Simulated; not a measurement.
# SiGeH4 (triplet): correlated methods under varied settings at distance Ge1–H5 along a hydrogen transfer = 1.763 Å

What do other methods and options give for SiGeH4 (triplet) at this geometry, and how long do they take?

Program: an electronic-structure code, Gaussian basis. Level of theory: the settings change from run to run. These are calculated values, not measurements.

15 further runs of the same task are left out: 13 that didn't finish, 2 set aside as unsound or not needed.

### Step 1. What is computed

The geometry derives from fragments relaxed apart (PBE0/def2-TZVP) and kept rigid, so it is no stationary point. A hydrogen atom is moved between rigid fragments. No spin-orbit coupling is included. The filled d shell of Ge may be among the frozen orbitals whatever the setting's name suggests; the logs give the count.

6 atoms, charge 0, spin multiplicity 3.

Atoms are counted from 1 here; the program's logs count them from 0.

Bond lengths: Ge1–H2 1.534 Å, Ge1–H3 1.534 Å, Ge1–H4 1.534 Å, Ge1–H5 1.763 Å. Angles: H2–Ge1–H3 109.5°, H2–Ge1–H4 109.5°, H2–Ge1–H5 109.5°, H3–Ge1–H4 109.5°, H3–Ge1–H5 109.5°, H4–Ge1–H5 109.5°.

Coordinates:

```xyz
6
charge 0, multiplicity 3
Ge   -1.0137    0.0000    0.0000
H    -1.5252    1.4466    0.0000
H    -1.5252   -0.7233    1.2528
H    -1.5252   -0.7233   -1.2528
H     0.7493    0.0000    0.0000
Si    2.7593    0.0000    0.0000
```

### Step 2. HF/def2-mTZVP

Contents of in.yaml:

```yaml
crystal:
  periodic: [false, false, false]
  atoms:
    - {symbol: Ge, position_ang: [-1.013744, 0.000000, 0.000000]}
    - {symbol: H, position_ang: [-1.525194, 1.446599, 0.000000]}
    - {symbol: H, position_ang: [-1.525194, -0.723300, 1.252792]}
    - {symbol: H, position_ang: [-1.525194, -0.723299, -1.252792]}
    - {symbol: H, position_ang: [0.749256, 0.000000, 0.000000]}
    - {symbol: Si, position_ang: [2.759256, 0.000000, 0.000000]}
basis:
  gaussian: {orbitals: def2-mTZVP, point_charges: [{charge: -0.50, position_ang: [5.816, 0.161, -0.993]}]}
magnetization: {spin_polarized: false, initial_magnetization: 2}
hamiltonian: {xc: hf}
accuracy: high
scf: {lower_state_search: off}
output: {orbitals: {seedname: orbitals}}
```

Launch:

```bash
dft run in.yaml --threads 1 --pin off --events-out ev --progress --plain --max-ram 2393MiB
```

Standard output:

```text
Functional definition: HF
  name "HF"
  cite "Fock, Z. Phys. 61, 126 (1930) doi:10.1007/BF01340294"
  parent pbe
  exchange = exact_x
  correlation = 0
these checks for a lower state are left out or cut short: stability, starts, cluster_reference, orbital_swaps, neighbouring_geometries, increment
1246 factors; integrals over basis functions are off by at most 8.1e-9 eV
mean field evaluation 1: about -64394.4626 eV, gradient 1.1e1 eV
mean field evaluation 2: about -64394.4671 eV, gradient 1.1e1 eV
mean field evaluation 4: about -64395.7299 eV, gradient 1.9e0 eV
mean field evaluation 8: about -64395.8731 eV, gradient 1.7e-1 eV
mean field evaluation 16: about -64395.8764 eV, gradient 1.5e-8 eV
mean field -64395.87642430 eV, -2366.5048095003 hartree, gradient 1.9e-8 eV, S^2 2.000000; 0 other end points of the search recorded, 0 dependent functions left out
reference -64395.87642430 eV, -2366.5048095003 hartree; 26, 24 occupied and 44, 46 virtual orbitals, 1246 factors
Total energy: -64395.87642430 eV, -2366.5048095003 hartree
Checks for a lower state left out: stability, starts, cluster_reference, orbital_swaps, neighbouring_geometries, increment
```

It took 1.9 s on 1 thread of Intel Xeon Platinum 8259CL at 2.50GHz, shared host.

### Step 3. MP2 on UHF/cc-pVDZ

in.yaml: that of step 2 with these lines changed.

```diff
@@ -10,7 +10,5 @@
 basis:
-  gaussian: {orbitals: def2-mTZVP, point_charges: [{charge: -0.50, position_ang: [5.816, 0.161, -0.993]}]}
-magnetization: {spin_polarized: false, initial_magnetization: 2}
-hamiltonian: {xc: hf}
-accuracy: high
+  gaussian: {orbitals: cc-pVDZ, point_charges: [{charge: -0.50, position_ang: [6.146, -0.063, 0.653]}]}
+magnetization: {spin_polarized: true, initial_magnetization: 2}
+correlation: {method: mp2, electrons: valence}
 scf: {lower_state_search: off}
-output: {orbitals: {seedname: orbitals}}
```

The command is unchanged.

Standard output, shortened:

```text
Functional definition: HF
  name "HF"
  cite "Fock, Z. Phys. 61, 126 (1930) doi:10.1007/BF01340294"
  parent pbe
[...]
684 factors; integrals over basis functions are off by at most 1.8e-3 eV
[...]
mean field -64395.27867407 eV, -2366.4828425845 hartree, gradient 5.8e-6 eV, S^2 2.016597; 0 other end points of the search recorded, 0 dependent functions left out
14 core orbitals not correlated: weight in the atoms' cores, before any rotation towards them, 1.000 or more for the frozen orbitals, at most 0.000 for the correlated occupied ones
reference -64395.27867407 eV, -2366.4828425845 hartree; 12, 10 occupied and 39, 41 virtual orbitals, 684 factors
second order -5.04038299 eV of doubles, -0.00000000 eV of singles
Total energy: -64400.31905707 eV, -2366.6680732431 hartree
Checks for a lower state left out: stability, starts, cluster_reference, orbital_swaps, neighbouring_geometries, increment
```

It took 1.7 s on 1 thread of Intel Xeon Platinum 8259CL at 2.50GHz, shared host.

From the report: ⟨S²⟩ of the determinant 2.017 (pure triplet: 2.00).

### Step 4. CCSD(T) on UHF/cc-pVDZ

in.yaml: that of step 3 with these lines changed.

```diff
@@ -10,5 +10,5 @@
 basis:
-  gaussian: {orbitals: cc-pVDZ, point_charges: [{charge: -0.50, position_ang: [6.146, -0.063, 0.653]}]}
+  gaussian: {orbitals: cc-pVDZ}
 magnetization: {spin_polarized: true, initial_magnetization: 2}
-correlation: {method: mp2, electrons: valence}
-scf: {lower_state_search: off}
+correlation: {method: ccsd_t, electrons: outside_noble_gas}
+accuracy: high
```

Launched as before.

Standard output, shortened:

```text
Functional definition: HF
  name "HF"
  cite "Fock, Z. Phys. 61, 126 (1930) doi:10.1007/BF01340294"
  parent pbe
[...]
1404 factors; integrals over basis functions are off by at most 4.8e-9 eV
[...]
mean field -64395.22107165 eV, -2366.4807257345 hartree, gradient 3.2e-8 eV, S^2 2.020174; 7 other end points of the search recorded, 0 dependent functions left out
determinant -64395.22107165 eV, -2366.4807257345 hartree, with singles and doubles -64401.00006764 eV, -2366.6930999201 hartree
determinant -64394.57384150 eV, -2366.4569404651 hartree, with singles and doubles -64400.43934098 eV, -2366.6724935955 hartree
19 core orbitals not correlated: weight in the atoms' cores, before any rotation towards them, 0.999 or more for the frozen orbitals, at most 0.000 for the correlated occupied ones
reference -64395.22107165 eV, -2366.4807257345 hartree; 7, 5 occupied and 39, 41 virtual orbitals, 1404 factors
second order -4.47792286 eV of doubles, -0.00000000 eV of singles
cycle   1  -5.77890031 eV  change    9.6e-5 eV  update   8.7e-4
[...]
cycle  18  -5.77905032 eV  change   4.0e-10 eV  update  8.1e-10
perturbative correction -0.12546551 eV, -0.0046107724 hartree
Total energy: -64401.12558748 eV, -2366.6977126890 hartree
```

Wall time 17 s (1 thread of Intel Xeon Platinum 8259CL at 2.50GHz, shared host); peak memory 0.27 GiB.

From the report: ⟨S²⟩ of the determinant 2.020 (pure triplet: 2.00); correlation -5.9045 eV; T1 0.014; largest double amplitude 0.07.

### Step 5. HF/cc-pVDZ

in.yaml: that of step 4 with these lines changed.

```diff
@@ -11,4 +11,4 @@
   gaussian: {orbitals: cc-pVDZ}
-magnetization: {spin_polarized: true, initial_magnetization: 2}
-correlation: {method: ccsd_t, electrons: outside_noble_gas}
-accuracy: high
+magnetization: {spin_polarized: false, initial_magnetization: 2}
+hamiltonian: {xc: hf}
+output: {forces: true, orbitals: {seedname: orbitals}}
```

The command is unchanged.

Standard output, shortened:

```text
Functional definition: HF
  name "HF"
  cite "Fock, Z. Phys. 61, 126 (1930) doi:10.1007/BF01340294"
  parent pbe
[...]
684 factors; integrals over basis functions are off by at most 1.8e-3 eV
[...]
mean field -64395.10145620 eV, -2366.4763299480 hartree, gradient 2.4e-5 eV, S^2 2.000000; 2 other end points of the search recorded, 0 dependent functions left out
[...]
reference -64395.10145620 eV, -2366.4763299480 hartree; 26, 24 occupied and 39, 41 virtual orbitals, 684 factors
Total energy: -64395.10145620 eV, -2366.4763299480 hartree
Atom 0 at    -1.013744     0.000000     0.000000 Å, force     1.523250    -0.000006    -0.000000 eV/Å
Atom 1 at    -1.525194     1.446599     0.000000 Å, force     0.262907    -0.011115     0.000000 eV/Å
Atom 2 at    -1.525194    -0.723300     1.252792 Å, force     0.262910     0.005561    -0.009634 eV/Å
Atom 3 at    -1.525194    -0.723299    -1.252792 Å, force     0.262910     0.005561     0.009634 eV/Å
Atom 4 at     0.749256     0.000000     0.000000 Å, force    -2.557746     0.000000     0.000000 eV/Å
Atom 5 at     2.759256     0.000000     0.000000 Å, force     0.245770    -0.000000    -0.000000 eV/Å
Dipole moment:    -0.537586    -0.000000    -0.000000 e Å
```

Run time: 3.2 s. Hardware: 1 thread of Intel Xeon Platinum 8259CL at 2.50GHz, shared host.

### Step 6. CISD/6-31G*

in.yaml: that of step 5 with these lines changed.

```diff
@@ -10,5 +10,4 @@
 basis:
-  gaussian: {orbitals: cc-pVDZ}
+  gaussian: {orbitals: "6-31G*", fitting: {mean_field: def2-universal-jkfit}}
 magnetization: {spin_polarized: false, initial_magnetization: 2}
-hamiltonian: {xc: hf}
-output: {forces: true, orbitals: {seedname: orbitals}}
+correlation: {active_space: {ras: {orbitals: [5, 2, 36], electrons: 12, max_holes: 2, max_particles: 2}, fixed_orbitals: true}}
```

The command is unchanged.

Standard output:

```text
Functional definition: HF
  name "HF"
  cite "Fock, Z. Phys. 61, 126 (1930) doi:10.1007/BF01340294"
  parent pbe
  exchange = exact_x
  correlation = 0
466 factors; integrals over basis functions are off by at most 8.0e-2 eV
mean field evaluation 1: about -64386.6479 eV, gradient 1.1e1 eV
mean field evaluation 2: about -64387.4198 eV, gradient 4.3e0 eV
mean field evaluation 4: about -64387.4898 eV, gradient 2.3e-1 eV
mean field evaluation 8: about -64385.9490 eV, gradient 7.4e0 eV
mean field evaluation 16: about -64387.4854 eV, gradient 2.5e-1 eV
mean field evaluation 32: about -64386.7796 eV, gradient 4.0e-6 eV
mean field -64387.49013080 eV, -2366.1966188985 hartree, gradient 1.6e-6 eV, S^2 2.000000; 7 other end points of the search recorded, 0 dependent functions left out
reference -64387.49013080 eV, -2366.1966188985 hartree; 26, 24 occupied and 36, 38 virtual orbitals, 466 factors
state -64391.87553106 eV, -2366.3577793856 hartree
Total energy: -64391.87553106 eV, -2366.3577793856 hartree
```

It took 8 s on 1 thread of Intel Xeon Platinum 8259CL at 2.50GHz, shared host.

From the report: 143,552 determinants.

### Step 7. CISD/cc-pVDZ

in.yaml: that of step 6 with these lines changed.

```diff
@@ -10,4 +10,6 @@
 basis:
-  gaussian: {orbitals: "6-31G*", fitting: {mean_field: def2-universal-jkfit}}
+  gaussian: {orbitals: cc-pVDZ}
 magnetization: {spin_polarized: false, initial_magnetization: 2}
-correlation: {active_space: {ras: {orbitals: [5, 2, 36], electrons: 12, max_holes: 2, max_particles: 2}, fixed_orbitals: true}}
+correlation: {active_space: {ras: {orbitals: [5, 2, 39], electrons: 12, max_holes: 2, max_particles: 2}, fixed_orbitals: true}}
+accuracy: high
+scf: {lower_state_search: light}
```

Launched as before.

Standard output:

```text
Functional definition: HF
  name "HF"
  cite "Fock, Z. Phys. 61, 126 (1930) doi:10.1007/BF01340294"
  parent pbe
  exchange = exact_x
  correlation = 0
1404 factors; integrals over basis functions are off by at most 4.8e-9 eV
mean field evaluation 1: about -64394.2274 eV, gradient 1.1e1 eV
mean field evaluation 2: about -64394.2360 eV, gradient 1.1e1 eV
mean field evaluation 4: about -64395.0954 eV, gradient 8.4e-1 eV
mean field evaluation 8: about -64395.1016 eV, gradient 1.0e-3 eV
mean field evaluation 16: about -64394.4113 eV, gradient 8.9e-1 eV
mean field evaluation 32: about -64395.0245 eV, gradient 2.8e0 eV
mean field -64395.10159011 eV, -2366.4763348689 hartree, gradient 1.8e-8 eV, S^2 2.000000; 7 other end points of the search recorded, 0 dependent functions left out
reference -64395.10159011 eV, -2366.4763348689 hartree; 26, 24 occupied and 39, 41 virtual orbitals, 1404 factors
state -64400.46627620 eV, -2366.6734834463 hartree
Total energy: -64400.46627620 eV, -2366.6734834463 hartree
```

Run time: 14 s. Hardware: 1 thread of Intel Xeon Platinum 8259CL at 2.50GHz, shared host.

From the report: 167,486 determinants.

### Step 8. CASCI(4,4)/STO-3G

in.yaml: that of step 7 with these lines changed.

```diff
@@ -10,6 +10,7 @@
 basis:
-  gaussian: {orbitals: cc-pVDZ}
+  gaussian: {orbitals: STO-3G}
 magnetization: {spin_polarized: false, initial_magnetization: 2}
-correlation: {active_space: {ras: {orbitals: [5, 2, 39], electrons: 12, max_holes: 2, max_particles: 2}, fixed_orbitals: true}}
-accuracy: high
-scf: {lower_state_search: light}
+hamiltonian: {pseudopotentials: {relativity: none}}
+correlation: {active_space: {window: {electrons: 4, orbitals: 4}, fixed_orbitals: true}}
+scf: {lower_state_search: off}
+output: {forces: true}
```

Same command.

Standard output, shortened:

```text
Functional definition: HF
  name "HF"
  cite "Fock, Z. Phys. 61, 126 (1930) doi:10.1007/BF01340294"
  parent pbe
[...]
321 factors; integrals over basis functions are off by at most 2.3e-5 eV
[...]
mean field -63661.29565249 eV, -2339.5094640531 hartree, gradient 1.7e-6 eV, S^2 2.000000; 1 other end points of the search recorded, 0 dependent functions left out
reference -63661.29565249 eV, -2339.5094640531 hartree; 26, 24 occupied and 5, 7 virtual orbitals, 321 factors
state -63661.45922962 eV, -2339.5154754017 hartree
[...]
Total energy: -63661.45922962 eV, -2339.5154754017 hartree
Atom 0 at    -1.013744     0.000000     0.000000 Å, force     1.666161    -0.000004     0.000000 eV/Å
Atom 1 at    -1.525194     1.446599     0.000000 Å, force     0.808629    -1.910752     0.000000 eV/Å
Atom 2 at    -1.525194    -0.723300     1.252792 Å, force     0.808631     0.955378    -1.654767 eV/Å
Atom 3 at    -1.525194    -0.723299    -1.252792 Å, force     0.808631     0.955378     1.654767 eV/Å
Atom 4 at     0.749256     0.000000     0.000000 Å, force    -4.140364    -0.000000    -0.000000 eV/Å
Atom 5 at     2.759256     0.000000     0.000000 Å, force     0.048312     0.000000     0.000000 eV/Å
Dipole moment:    -0.170537    -0.000000     0.000000 e Å
Checks for a lower state left out: starts, cluster_reference, orbital_swaps, neighbouring_geometries, increment
```

Run time: 0.88 s. Hardware: 1 thread of Intel Xeon Platinum 8259CL at 2.50GHz, shared host.

From the report: 18 determinants; active occupations 1.98, 1.00, 1.00, 0.02.

### Step 9. CCSDT(Q)/B on UHF/6-31G

Contents of in.yaml:

```yaml
crystal:
  periodic: [false, false, false]
  atoms:
    - {symbol: Ge, position_ang: [-1.013744, 0.000000, 0.000000]}
    - {symbol: H, position_ang: [-1.525194, 1.446599, 0.000000]}
    - {symbol: H, position_ang: [-1.525194, -0.723300, 1.252792]}
    - {symbol: H, position_ang: [-1.525194, -0.723299, -1.252792]}
    - {symbol: H, position_ang: [0.749256, 0.000000, 0.000000]}
    - {symbol: Si, position_ang: [2.759256, 0.000000, 0.000000]}
basis:
  gaussian: {orbitals: 6-31G}
magnetization: {spin_polarized: true, initial_magnetization: 2}
correlation: {method: ccsdt_q_b, electrons: outside_noble_gas, diis_vectors: 2}
accuracy: high
scf: {omitted_lower_state_checks: [cluster_reference]}
```

The command is unchanged.

Standard output, shortened:

```text
Functional definition: HF
  name "HF"
  cite "Fock, Z. Phys. 61, 126 (1930) doi:10.1007/BF01340294"
  parent pbe
[...]
961 factors; integrals over basis functions are off by at most 4.2e-9 eV
[...]
mean field -64385.74816919 eV, -2366.1326029902 hartree, gradient 2.4e-8 eV, S^2 2.006279; 8 other end points of the search recorded, 0 dependent functions left out
19 core orbitals not correlated: weight in the atoms' cores, before any rotation towards them, 0.998 or more for the frozen orbitals, at most 0.001 for the correlated occupied ones
reference -64385.74816919 eV, -2366.1326029902 hartree; 7, 5 occupied and 24, 26 virtual orbitals, 961 factors
second order -2.22888928 eV of doubles, -0.00000000 eV of singles
cycle   1  -2.80577998 eV  change   -5.8e-1 eV  update   7.2e-2
[...]
cycle  44  -3.18022789 eV  change  -3.2e-10 eV  update   1.1e-9
perturbative correction -0.00136659 eV, -0.0000502211 hartree
Total energy: -64388.92976367 eV, -2366.2495244308 hartree
Checks for a lower state left out: cluster_reference
```

It took 39 s on 1 thread of Intel Xeon Platinum 8259CL at 2.50GHz, shared host; peak memory 0.49 GiB.

From the report: ⟨S²⟩ of the determinant 2.006 (pure triplet: 2.00); correlation -3.1816 eV; T1 0.011; largest double amplitude 0.08.

### Step 10. The runs in one table

Where basis and cores are those of an earlier UCCSDT(Q)/cc-pVDZ run (-64401.1623 eV), and the state is the same kind, the miss against it is given.

| level | correlated | functions | energy (eV) | from UCCSDT(Q) (meV) | time |
| --- | --- | --- | --- | --- | --- |
| HF/def2-mTZVP (beside a point charge) |  | 70 | -64395.8764 |  | 1.9 s |
| MP2 on UHF/cc-pVDZ (beside a point charge) | valence | 65 | -64400.3191 |  | 1.7 s |
| CCSD(T) on UHF/cc-pVDZ | outside noble gas | 65 | -64401.1256 | 36.7 | 17 s |
| HF/cc-pVDZ |  | 65 | -64395.1015 | 6060.9 | 3.2 s |
| CISD/6-31G* | outside noble gas | 62 | -64391.8755 |  | 8 s |
| CISD/cc-pVDZ | outside noble gas | 65 | -64400.4663 | 696.1 | 14 s |
| CASCI(4,4)/STO-3G |  | 31 | -63661.4592 |  | 0.88 s |
| CCSDT(Q)/B on UHF/6-31G | outside noble gas | 50 | -64388.9298 |  | 39 s |

### Step 11. Results

```
quantity                          value
    runs                              8
quickest      CASCI(4,4)/STO-3G, 0.88 s
 slowest  CCSDT(Q)/B on UHF/6-31G, 39 s
```

What this shows: Total energies in different bases, with other cores or another treatment of relativity can't be set against each other. CCSDT(Q)/B on UHF/6-31G took 44 times as long as CASCI(4,4)/STO-3G; the jobs differ in more than the method. Among the correlated runs with a miss given, it spans +37 to +696 meV. Hartree-Fock, CASSCF and CASCI lack dynamic correlation by design.
